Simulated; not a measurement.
# Cl2FHMoO2: one molecule under many settings, part 2 of 2

Gaussian basis; the settings change from run to run.

### Step 7. LC-wPBE/def2-mTZVPP

The input, in.yaml:

```yaml
crystal:
  periodic: [false, false, false]
  atoms:
    - {symbol: O, position_ang: [-1.877102, -0.182593, 0.268003]}
    - {symbol: Mo, position_ang: [-0.311264, 0.049144, -0.164320]}
    - {symbol: O, position_ang: [0.607117, -0.988037, 1.064558]}
    - {symbol: F, position_ang: [0.143505, -1.218293, -1.438814]}
    - {symbol: Cl, position_ang: [-0.477863, 1.448945, -1.960290]}
    - {symbol: Cl, position_ang: [0.417250, 1.885479, 0.999389]}
    - {symbol: H, position_ang: [1.559457, -1.062745, 1.185675]}
basis:
  gaussian: {orbitals: def2-mTZVPP}
hamiltonian: {xc: {name: LC-wPBE}}
```

The run is started by

```console
$ dft run in.yaml --threads 4 --pin off --events-out ev --progress --plain --max-ram 10444MiB
```

The log of the run, shortened:

```text
Functional definition: LC-wPBE
  name "LC-wPBE"
  cite "Vydrov & Scuseria, J. Chem. Phys. 125, 234109 (2006) doi:10.1063/1.2409292"
  cite "Heyd & Scuseria, J. Chem. Phys. 120, 7274 (2004) doi:10.1063/1.1668634"
  cite "Ernzerhof & Perdew, J. Chem. Phys. 109, 3313 (1998) doi:10.1063/1.476928"
  cite "Perdew, Burke & Ernzerhof, Phys. Rev. Lett. 77, 3865 (1996) doi:10.1103/PhysRevLett.77.3865"
  parent pbe
[...]
1331 factors; their error is unknown
521 factors; integrals over basis functions are off by at most 1.5e-5 eV
[...]
mean field -33725.55736997 eV, -1239.3913733426 hartree, gradient 4.1e-5 eV, S^2 0.000000; 0 other end points of the search recorded, 0 dependent functions left out
reference -33725.55736998 eV, -1239.3913733429 hartree; 37, 37 occupied and 127, 127 virtual orbitals, 1331 factors
Total energy: -33725.55736998 eV, -1239.3913733429 hartree
```

Run time: 0.95 s. Hardware: 4 threads of AMD EPYC 9R45, shared host; peak memory 0.36 GiB.

### Step 8. r2SCANh/cc-pVTZ-DK

Set apart from the defaults: multiplicity 3, atoms shaken by 0.15 Å.

The input, in.yaml:

```yaml
crystal:
  periodic: [false, false, false]
  atoms:
    - {symbol: O, position_ang: [-2.334858, -0.169375, 0.275991]}
    - {symbol: Mo, position_ang: [-0.182401, 0.339822, -0.192795]}
    - {symbol: O, position_ang: [0.524046, -0.767459, 1.144028]}
    - {symbol: F, position_ang: [0.319098, -1.221337, -1.158171]}
    - {symbol: Cl, position_ang: [-0.490521, 1.380147, -2.008778]}
    - {symbol: Cl, position_ang: [0.571498, 1.807619, 0.919212]}
    - {symbol: H, position_ang: [1.466344, -1.068176, 1.002586]}
basis:
  gaussian: {orbitals: cc-pVTZ-DK}
magnetization: {spin_polarized: true, initial_magnetization: 2}
hamiltonian: {xc: {name: r2SCANh}}
```

Same command.

The log of the run, shortened:

```text
Functional definition: r2SCANh
  name "r2SCANh"
  cite "Bursch, Neugebauer, Ehlert & Grimme, J. Chem. Phys. 156, 134105 (2022) doi:10.1063/5.0086040"
  cite "Furness, Kaplan, Ning, Perdew & Sun, J. Phys. Chem. Lett. 11, 8208 (2020) doi:10.1021/acs.jpclett.0c02405"
  cite "Furness, Kaplan, Ning, Perdew & Sun, J. Phys. Chem. Lett. 11, 9248 (2020) doi:10.1021/acs.jpclett.0c03077"
  parent r2scan
[...]
1737 factors; their error is unknown
[...]
mean field -142116.22931721 eV, -5222.6750975675 hartree, gradient 9.8e-6 eV, S^2 2.019410; 8 other end points of the search recorded, 0 dependent functions left out
reference -142116.22934746 eV, -5222.6750986790 hartree; 52, 50 occupied and 197, 199 virtual orbitals, 1737 factors
Total energy: -142116.22934746 eV, -5222.6750986790 hartree
Relativity: scalar
```

It took 37 s on 4 threads of AMD EPYC 9R45, shared host; peak memory 2.2 GiB.

⟨S²⟩ 2.019.

### Step 9. BHLYP/def2-TZVPP

Options: multiplicity 3, D4 dispersion.

The input, in.yaml:

```yaml
crystal:
  periodic: [false, false, false]
  atoms:
    - {symbol: O, position_ang: [-1.877102, -0.182593, 0.268003]}
    - {symbol: Mo, position_ang: [-0.311264, 0.049144, -0.164320]}
    - {symbol: O, position_ang: [0.607117, -0.988037, 1.064558]}
    - {symbol: F, position_ang: [0.143505, -1.218293, -1.438814]}
    - {symbol: Cl, position_ang: [-0.477863, 1.448945, -1.960290]}
    - {symbol: Cl, position_ang: [0.417250, 1.885479, 0.999389]}
    - {symbol: H, position_ang: [1.559457, -1.062745, 1.185675]}
basis:
  gaussian: {orbitals: def2-TZVPP}
magnetization: {spin_polarized: true, initial_magnetization: 2}
hamiltonian: {xc: {name: BHLYP}, dispersion: d4}
output: {forces: true}
```

Same command.

The log of the run, shortened:

```text
Functional definition: BHLYP
  name "BHLYP"
  cite "Becke, J. Chem. Phys. 98, 1372 (1993) doi:10.1063/1.464304"
  cite "Becke, Phys. Rev. A 38, 3098 (1988) doi:10.1103/PhysRevA.38.3098"
  cite "Lee, Yang & Parr, Phys. Rev. B 37, 785 (1988) doi:10.1103/PhysRevB.37.785"
[...]
1696 factors; their error is unknown
[...]
mean field -33728.55677138 eV, -1239.5015993112 hartree, gradient 1.5e-5 eV, S^2 2.018141; 6 other end points of the search recorded, 0 dependent functions left out
[...]
reference -33728.55697495 eV, -1239.5016067925 hartree; 38, 36 occupied and 209, 211 virtual orbitals, 1696 factors
Total energy: -33728.90168457 eV, -1239.5142746372 hartree
Atom 0 at    -1.877102    -0.182593     0.268003 Å, force     0.705665     0.354677    -0.203832 eV/Å
Atom 1 at    -0.311264     0.049144    -0.164320 Å, force    -3.087199    -2.191987     0.564030 eV/Å
Atom 2 at     0.607117    -0.988037     1.064558 Å, force     2.089914    -0.809855     1.281004 eV/Å
Atom 3 at     0.143505    -1.218293    -1.438814 Å, force     0.373262    -0.410565    -0.623530 eV/Å
Atom 4 at    -0.477863     1.448945    -1.960290 Å, force     0.283289     1.714710    -0.988843 eV/Å
Atom 5 at     0.417250     1.885479     0.999389 Å, force     0.404216     1.358003     0.001747 eV/Å
Atom 6 at     1.559457    -1.062745     1.185675 Å, force    -0.769148    -0.014982    -0.030576 eV/Å
Dipole moment:     0.528532     0.526389     0.149391 e Å
```

It took 9.5 s on 4 threads of AMD EPYC 9R45, shared host; peak memory 1.1 GiB.

Largest force 3.828 eV/Å, dipole 3.65 D, ⟨S²⟩ 2.018.

### Step 10. rPW86-PBE/def2-SVP

Options: atoms shaken by 0.03 Å, rVV10 dispersion.

The input, in.yaml:

```yaml
crystal:
  periodic: [false, false, false]
  atoms:
    - {symbol: O, position_ang: [-1.911334, -0.167336, 0.281610]}
    - {symbol: Mo, position_ang: [-0.264952, 0.002227, -0.177407]}
    - {symbol: O, position_ang: [0.590060, -0.975149, 1.069272]}
    - {symbol: F, position_ang: [0.134948, -1.182100, -1.451810]}
    - {symbol: Cl, position_ang: [-0.494171, 1.445015, -1.998650]}
    - {symbol: Cl, position_ang: [0.360944, 1.889380, 0.988209]}
    - {symbol: H, position_ang: [1.546295, -1.040561, 1.079034]}
basis:
  gaussian: {orbitals: def2-SVP}
hamiltonian: {xc: {name: rPW86-PBE}, dispersion: rvv10}
output: {forces: true}
```

Same command.

The log of the run, shortened:

```text
Functional definition: rPW86-PBE+rVV10
  name "rPW86-PBE+rVV10"
  cite "Murray, Lee & Langreth, J. Chem. Theory Comput. 5, 2754 (2009) doi:10.1021/ct900365q"
  cite "Perdew, Burke & Ernzerhof, Phys. Rev. Lett. 77, 3865 (1996) doi:10.1103/PhysRevLett.77.3865"
  cite "Vydrov & Van Voorhis, J. Chem. Phys. 133, 244103 (2010) doi:10.1063/1.3521275"
  cite "Sabatini, Gorni & de Gironcoli, Phys. Rev. B 87, 041108(R) (2013) doi:10.1103/PhysRevB.87.041108"
  parent "pbe"
[...]
1185 factors; their error is unknown
[...]
mean field -33749.33037787 eV, -1240.2650152691 hartree, gradient 1.4e-5 eV, S^2 0.000000; 0 other end points of the search recorded, 0 dependent functions left out
[...]
reference -33749.33053499 eV, -1240.2650210431 hartree; 37, 37 occupied and 77, 77 virtual orbitals, 1185 factors
Total energy: -33749.33053499 eV, -1240.2650210431 hartree
Atom 0 at    -1.911334    -0.167336     0.281610 Å, force     1.623731    -0.114793    -0.501699 eV/Å
Atom 1 at    -0.264952     0.002227    -0.177407 Å, force    -4.711471     3.466077     0.641151 eV/Å
Atom 2 at     0.590060    -0.975149     1.069272 Å, force     0.607945    -1.515983     1.542292 eV/Å
Atom 3 at     0.134948    -1.182100    -1.451810 Å, force     0.838034    -2.297181    -2.026980 eV/Å
Atom 4 at    -0.494171     1.445015    -1.998650 Å, force     0.099337     0.238657    -0.258648 eV/Å
Atom 5 at     0.360944     1.889380     0.988209 Å, force     0.370063     0.478030     0.277110 eV/Å
Atom 6 at     1.546295    -1.040561     1.079034 Å, force     1.172361    -0.254806     0.326775 eV/Å
Dipole moment:     0.605744    -0.344206     0.221389 e Å
```

It took 2.1 s on 4 threads of AMD EPYC 9R45, shared host; peak memory 0.26 GiB.

Largest force 5.884 eV/Å, dipole 3.51 D.

### Step 11. The runs in one table

```
              level  charge  multiplicity               geometry  functions  energy (eV)    time
 BHLYP/x2c-TZVPPall       1             2  relaxed, point charge        270  -142111.209    24 s
 wB97M-V/def2-TZVPP       0             3                relaxed        247   -33729.709    16 s
  PBE0/ANO-RCC-VTZP       0             1                relaxed        240  -142104.237    56 s
  wB97X-V/def2-SVPD       0             1                relaxed        165   -33713.542   4.1 s
      wB97/def2-SVP       0             1                 shaken        114   -33717.484   6.5 s
LC-wPBE/def2-mTZVPP       0             1                relaxed        164   -33725.557  0.95 s
 r2SCANh/cc-pVTZ-DK       0             3                 shaken        249  -142116.229    37 s
   BHLYP/def2-TZVPP       0             3                relaxed        247   -33728.902   9.5 s
 rPW86-PBE/def2-SVP       0             1                 shaken        114   -33749.331   2.1 s
```

### Step 12. Summary of results

What follows sums up all 2 parts.

| quantity | value |
| --- | --- |
| runs | 9 |
| quickest | LC-wPBE/def2-mTZVPP, 0.95 s |
| slowest | PBE0/ANO-RCC-VTZP, 56 s |
| spread of total energies, same state and geometry | 108390.7 eV |

In words: PBE0/ANO-RCC-VTZP took 58 times as long as LC-wPBE/def2-mTZVPP. The jobs differ in tasks and options as well as level. The totals spread over 108391 eV; they can't be compared across methods or bases. Some of these runs are scalar-relativistic and others not, which shifts the totals of all-electron atoms past neon by several eV an atom and more; core potentials, where a basis has them, take the core out of the total altogether. At the PBE0-D4/def2-TZVP geometry and in the same state, the sound runs without point charges leave forces up to 0.82 eV/Å (wB97X-V/def2-SVPD), against 7.0 eV/Å where the atoms were moved.
